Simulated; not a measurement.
# C₂H₆Cl₂NY: a spread of methods and bases, part 2 of 2

Gaussian basis; the settings change from run to run. The steps go on from the part before.

**7. BHLYP/STO-3G**

This run has multiplicity 3.

The input, in.yaml:

```yaml
crystal:
  periodic: [false, false, false]
  atoms:
    - {symbol: C, position_ang: [-0.378488, -0.537963, 1.320684]}
    - {symbol: N, position_ang: [0.018525, -0.044573, 0.021867]}
    - {symbol: C, position_ang: [0.985841, -0.910620, -0.612611]}
    - {symbol: Y, position_ang: [-0.720396, 1.716994, -0.839555]}
    - {symbol: Cl, position_ang: [0.163944, 2.282445, -3.076345]}
    - {symbol: Cl, position_ang: [-2.367404, 2.973662, 0.507475]}
    - {symbol: H, position_ang: [0.478166, -0.618186, 2.005810]}
    - {symbol: H, position_ang: [-0.835793, -1.536034, 1.255409]}
    - {symbol: H, position_ang: [-1.111074, 0.129297, 1.787377]}
    - {symbol: H, position_ang: [1.275673, -0.522910, -1.595166]}
    - {symbol: H, position_ang: [0.588492, -1.925159, -0.762386]}
    - {symbol: H, position_ang: [1.902524, -1.006963, -0.012549]}
basis:
  gaussian: {orbitals: STO-3G}
magnetization: {spin_polarized: true, initial_magnetization: 2}
hamiltonian: {xc: {name: BHLYP}}
output: {forces: true}
```

Run with:

```
dft run in.yaml --threads 4 --pin off --events-out ev --progress --plain --max-ram 11315MiB
```

Standard output, shortened:

```text
Functional definition: BHLYP
  name "BHLYP"
  cite "Becke, J. Chem. Phys. 98, 1372 (1993) doi:10.1063/1.464304"
  cite "Becke, Phys. Rev. A 38, 3098 (1988) doi:10.1103/PhysRevA.38.3098"
  cite "Lee, Yang & Parr, Phys. Rev. B 37, 785 (1988) doi:10.1103/PhysRevB.37.785"
[...]
808 factors; integrals over basis functions are off by at most 7.7e-5 eV
[...]
mean field -118167.74629520 eV, -4342.5845793735 hartree, gradient 7.9e-5 eV, S^2 2.006001; 0 other end points of the search recorded, 0 dependent functions left out
[...]
reference -118167.74646890 eV, -4342.5845857566 hartree; 50, 48 occupied and 16, 18 virtual orbitals, 808 factors
Total energy: -118167.74646890 eV, -4342.5845857566 hartree
Atom 0 at    -0.378488    -0.537963     1.320684 Å, force    -0.925104    -0.622337     2.387135 eV/Å
Atom 1 at     0.018525    -0.044573     0.021867 Å, force     1.543790    -3.674203     1.793226 eV/Å
Atom 2 at     0.985841    -0.910620    -0.612611 Å, force     1.756161    -1.355574    -1.416307 eV/Å
Atom 3 at    -0.720396     1.716994    -0.839555 Å, force    -2.293723     5.465091    -2.668158 eV/Å
Atom 4 at     0.163944     2.282445    -3.076345 Å, force     0.077224    -0.190330     0.096867 eV/Å
Atom 5 at    -2.367404     2.973662     0.507475 Å, force     0.085525    -0.194165     0.086964 eV/Å
Atom 6 at     0.478166    -0.618186     2.005810 Å, force     0.178963     0.043028    -0.214234 eV/Å
Atom 7 at    -0.835793    -1.536034     1.255409 Å, force     0.081951    -0.026279    -0.268646 eV/Å
Atom 8 at    -1.111074     0.129297     1.787377 Å, force    -0.031454     0.171715    -0.155463 eV/Å
Atom 9 at     1.275673    -0.522910    -1.595166 Å, force    -0.124272     0.197707    -0.024624 eV/Å
Atom 10 at     0.588492    -1.925159    -0.762386 Å, force    -0.222652     0.058476     0.163816 eV/Å
Atom 11 at     1.902524    -1.006963    -0.012549 Å, force    -0.126407     0.126871     0.219424 eV/Å
Dipole moment:     0.764703    -1.823759     0.891279 e Å
```

Run time: 0.95 s. Hardware: 4 threads of AMD EPYC 9R45, shared host; peak memory 0.31 GiB.

Largest force 6.500 eV/Å, dipole 10.42 D, ⟨S²⟩ 2.006.

**8. wB97X-V/x2c-TZVPPall**

This run has unrestricted orbitals, atoms shaken by 0.15 Å, a grid of angular degree 47, a point charge of 2.00 e beside it.

The input, in.yaml:

```yaml
crystal:
  periodic: [false, false, false]
  atoms:
    - {symbol: C, position_ang: [-0.367108, -0.600002, 1.136773]}
    - {symbol: N, position_ang: [0.125393, 0.132573, -0.209119]}
    - {symbol: C, position_ang: [0.933185, -1.052017, -0.560454]}
    - {symbol: Y, position_ang: [-0.884808, 1.693992, -0.752890]}
    - {symbol: Cl, position_ang: [0.069205, 2.582857, -3.006187]}
    - {symbol: Cl, position_ang: [-2.335618, 2.927252, 0.648925]}
    - {symbol: H, position_ang: [0.423284, -0.760678, 2.220941]}
    - {symbol: H, position_ang: [-0.864277, -1.457477, 1.378101]}
    - {symbol: H, position_ang: [-1.585054, 0.200055, 1.712913]}
    - {symbol: H, position_ang: [1.426094, -0.292956, -1.670664]}
    - {symbol: H, position_ang: [0.696329, -1.658099, -0.804533]}
    - {symbol: H, position_ang: [1.830663, -0.858750, 0.215935]}
basis:
  gaussian: {orbitals: x2c-TZVPPall, final_grid: {core_spheres: 20, valence_spheres: 16, degree: 47}, point_charges: [{charge: 2.00, position_ang: [6.206, 0.447, 0.008]}]}
magnetization: {spin_polarized: true, initial_magnetization: 0}
hamiltonian: {xc: {name: wB97X-V}}
output: {forces: true}
```

The command is unchanged.

Standard output, shortened:

```text
Functional definition: wB97X-V
  name "wB97X-V"
  cite "Mardirossian & Head-Gordon, Phys. Chem. Chem. Phys. 16, 9904 (2014) doi:10.1039/C3CP54374A"
  cite "Becke, J. Chem. Phys. 107, 8554 (1997) doi:10.1063/1.475007"
  cite "Vydrov & Van Voorhis, J. Chem. Phys. 133, 244103 (2010) doi:10.1063/1.3521275"
[...]
      + integral(e_c_pw_opposite_spin*poly(b97_u_opposite, cos0, cos1)) + vv10(b, c)
2066 factors; their error is unknown
449 factors; integrals over basis functions are off by at most 1.4e-5 eV
[...]
mean field -120882.11857391 eV, -4442.3359207483 hartree, gradient 2.9e-5 eV, S^2 0.000000; 0 other end points of the search recorded, 0 dependent functions left out
[...]
reference -120882.11856999 eV, -4442.3359206044 hartree; 49, 49 occupied and 291, 291 virtual orbitals, 2066 factors
Total energy: -120882.11856999 eV, -4442.3359206044 hartree
Relativity: scalar
[...]
Atom 2 at     0.933185    -1.052017    -0.560454 Å, force    22.216200    49.831435    13.303630 eV/Å
Atom 3 at    -0.884808     1.693992    -0.752890 Å, force    -1.604248     3.521035    -3.051646 eV/Å
Atom 4 at     0.069205     2.582857    -3.006187 Å, force    -0.170461    -0.453704     1.053957 eV/Å
Atom 5 at    -2.335618     2.927252     0.648925 Å, force    -0.715958     0.641785     0.877422 eV/Å
Atom 6 at     0.423284    -0.760678     2.220941 Å, force    -1.589296     1.541593    -3.563931 eV/Å
Atom 7 at    -0.864277    -1.457477     1.378101 Å, force    -1.522425    -3.153704    -1.794435 eV/Å
Atom 8 at    -1.585054     0.200055     1.712913 Å, force     3.638489    -1.760921    -1.419908 eV/Å
Atom 9 at     1.426094    -0.292956    -1.670664 Å, force    -0.470156    -3.278480     2.386587 eV/Å
Atom 10 at     0.696329    -1.658099    -0.804533 Å, force   -17.179249   -42.871720   -16.228975 eV/Å
Atom 11 at     1.830663    -0.858750     0.215935 Å, force    -1.662021    -2.040099    -1.809419 eV/Å
Dipole moment:    -0.651347    -0.798973     0.465966 e Å
```

It took 14 s on 4 threads of AMD EPYC 9R45, shared host; peak memory 2.5 GiB.

Largest force 56.158 eV/Å, dipole 5.43 D, ⟨S²⟩ 0.000.

**9. MP2/def2-TZVPP**

Options: charge -1, multiplicity 2, a grid of angular degree 11, correlated electrons set to outside_noble_gas, high accuracy.

The input, in.yaml:

```yaml
crystal:
  periodic: [false, false, false]
  atoms:
    - {symbol: C, position_ang: [-0.378488, -0.537963, 1.320684]}
    - {symbol: N, position_ang: [0.018525, -0.044573, 0.021867]}
    - {symbol: C, position_ang: [0.985841, -0.910620, -0.612611]}
    - {symbol: Y, position_ang: [-0.720396, 1.716994, -0.839555]}
    - {symbol: Cl, position_ang: [0.163944, 2.282445, -3.076345]}
    - {symbol: Cl, position_ang: [-2.367404, 2.973662, 0.507475]}
    - {symbol: H, position_ang: [0.478166, -0.618186, 2.005810]}
    - {symbol: H, position_ang: [-0.835793, -1.536034, 1.255409]}
    - {symbol: H, position_ang: [-1.111074, 0.129297, 1.787377]}
    - {symbol: H, position_ang: [1.275673, -0.522910, -1.595166]}
    - {symbol: H, position_ang: [0.588492, -1.925159, -0.762386]}
    - {symbol: H, position_ang: [1.902524, -1.006963, -0.012549]}
basis:
  gaussian: {orbitals: def2-TZVPP, final_grid: {core_spheres: 5, valence_spheres: 4, degree: 11}}
total_charge: -1
magnetization: {spin_polarized: true, initial_magnetization: 1}
hamiltonian: {xc: {name: HF}}
correlation: {method: mp2, electrons: outside_noble_gas}
accuracy: high
```

The command is unchanged.

Standard output:

```text
Functional definition: HF
  name "HF"
  cite "Fock, Z. Phys. 61, 126 (1930) doi:10.1007/BF01340294"
  parent pbe
  exchange = exact_x
  correlation = 0
5458 factors; integrals over basis functions are off by at most 5.2e-8 eV
mean field evaluation 1: about -29680.6398 eV, gradient 2.2e1 eV
mean field evaluation 2: about -29680.6562 eV, gradient 2.2e1 eV
mean field evaluation 4: about -29683.9352 eV, gradient 3.6e0 eV
mean field evaluation 8: about -29684.0965 eV, gradient 3.2e-1 eV
mean field evaluation 16: about -29684.1028 eV, gradient 2.2e-8 eV
mean field -29684.10284202 eV, -1090.8706588368 hartree, gradient 2.0e-8 eV, S^2 0.755934; 0 other end points of the search recorded, 0 dependent functions left out
17 core orbitals not correlated: weight in the atoms' cores, before any rotation towards them, 0.885 or more for the frozen orbitals, at most 0.094 for the correlated occupied ones
reference -29684.10284202 eV, -1090.8706588368 hartree; 19, 18 occupied and 281, 282 virtual orbitals, 5458 factors
second order -27.77632205 eV of doubles, -0.00000000 eV of singles
Total energy: -29711.87916408 eV, -1091.8914198448 hartree
```

Run time: 15 s. Hardware: 4 threads of AMD EPYC 9R45, shared host; peak memory 3.4 GiB.

⟨S²⟩ 0.756.

**10. wB97/x2c-TZVPPall**

This run has a grid of angular degree 47, high accuracy.

in.yaml, as its differences from that of step 9:

```diff
@@ -16,7 +16,5 @@
 basis:
-  gaussian: {orbitals: def2-TZVPP, final_grid: {core_spheres: 5, valence_spheres: 4, degree: 11}}
-total_charge: -1
-magnetization: {spin_polarized: true, initial_magnetization: 1}
-hamiltonian: {xc: {name: HF}}
-correlation: {method: mp2, electrons: outside_noble_gas}
+  gaussian: {orbitals: x2c-TZVPPall, final_grid: {core_spheres: 20, valence_spheres: 16, degree: 47}}
+hamiltonian: {xc: {name: wB97}}
 accuracy: high
+output: {forces: true}
```

Launched as before.

Standard output, shortened:

```text
Functional definition: wB97
  name "wB97"
  cite "Chai & Head-Gordon, J. Chem. Phys. 128, 084106 (2008) doi:10.1063/1.2834918"
  cite "Becke, J. Chem. Phys. 107, 8554 (1997) doi:10.1063/1.475007"
[...]
  # The coefficients of nought are those of the uniform gas.
[...]
      + integral(e_c_pw_opposite_spin*poly(b97_u_opposite, 1, cos1, cos2, cos3, cos4))
5749 factors; integrals over basis functions are off by at most 1.3e-7 eV
1117 factors; integrals over basis functions are off by at most 2.8e-9 eV
[...]
mean field -120912.82533230 eV, -4443.4643733053 hartree, gradient 6.2e-8 eV, S^2 0.000000; 0 other end points of the search recorded, 0 dependent functions left out
[...]
reference -120912.82533038 eV, -4443.4643732350 hartree; 49, 49 occupied and 291, 291 virtual orbitals, 5749 factors
Total energy: -120912.82533038 eV, -4443.4643732350 hartree
Relativity: scalar
[...]
Atom 2 at     0.985841    -0.910620    -0.612611 Å, force     0.155893    -0.188805    -0.040210 eV/Å
Atom 3 at    -0.720396     1.716994    -0.839555 Å, force    -0.028776     0.066100    -0.029933 eV/Å
Atom 4 at     0.163944     2.282445    -3.076345 Å, force     0.036770     0.014339    -0.082078 eV/Å
Atom 5 at    -2.367404     2.973662     0.507475 Å, force    -0.058085     0.039312     0.053529 eV/Å
Atom 6 at     0.478166    -0.618186     2.005810 Å, force    -0.012828     0.006538    -0.012909 eV/Å
Atom 7 at    -0.835793    -1.536034     1.255409 Å, force     0.003380     0.016618    -0.002876 eV/Å
Atom 8 at    -1.111074     0.129297     1.787377 Å, force    -0.023877     0.020911     0.015914 eV/Å
Atom 9 at     1.275673    -0.522910    -1.595166 Å, force     0.009414     0.012276    -0.031712 eV/Å
Atom 10 at     0.588492    -1.925159    -0.762386 Å, force     0.001428     0.018329     0.000153 eV/Å
Atom 11 at     1.902524    -1.006963    -0.012549 Å, force    -0.015282     0.007334    -0.008892 eV/Å
Dipole moment:     0.213209    -0.510124     0.248528 e Å
```

It took 17 s on 4 threads of AMD EPYC 9R45, shared host; peak memory 4 GiB.

Largest force 0.250 eV/Å, dipole 2.91 D.

**11. The runs in one table**

| level | charge | multiplicity | geometry | functions | energy (eV) | time |
| --- | --- | --- | --- | --- | --- | --- |
| BHLYP/ANO-RCC-VTZP | 0 | 1 | relaxed | 310 | -120902.523 | 6 s |
| wB97X-V/def2-mTZVPP | 0 | 1 | shaken | 179 | -29750.101 | 4.8 s |
| wB97/def2-TZVP | 0 | 1 | relaxed | 243 | -29756.949 | 1.1 s |
| BLYP/def2-mTZVP | 0 | 1 | shaken | 152 | -29752.641 | 0.75 s |
| SPW92/x2c-TZVPPall | 0 | 1 | shaken | 340 | -120674.123 | 2 s |
| BHLYP/STO-3G | 0 | 3 | relaxed | 66 | -118167.746 | 0.95 s |
| wB97X-V/x2c-TZVPPall | 0 | 1 | shaken, point charge | 340 | -120882.119 | 14 s |
| MP2/def2-TZVPP | -1 | 2 | relaxed | 317 | -29711.879 | 15 s |
| wB97/x2c-TZVPPall | 0 | 1 | relaxed | 340 | -120912.825 | 17 s |

**12. Summary of results**

This closing draws on all 2 parts.

| quantity | value |
| --- | --- |
| runs | 9 |
| quickest | BLYP/def2-mTZVP, 0.75 s |
| slowest | wB97/x2c-TZVPPall, 17 s |
| spread of total energies, same state and geometry | 91155.9 eV |

**Reading.** wB97/x2c-TZVPPall took 22 times as long as BLYP/def2-mTZVP. The jobs differ in tasks and options as well as level. The totals spread over 91156 eV; they can't be compared across methods or bases. Some of these runs are scalar-relativistic and others not, which shifts the totals of all-electron atoms past neon by eV; core potentials, where a basis has them, take the core out of the total altogether. At the PBE0-D4/def2-TZVP geometry and in the same state, runs without warnings or point charges leave forces up to 0.25 eV/Å (wB97/x2c-TZVPPall), against 10.1 eV/Å where the atoms were moved.
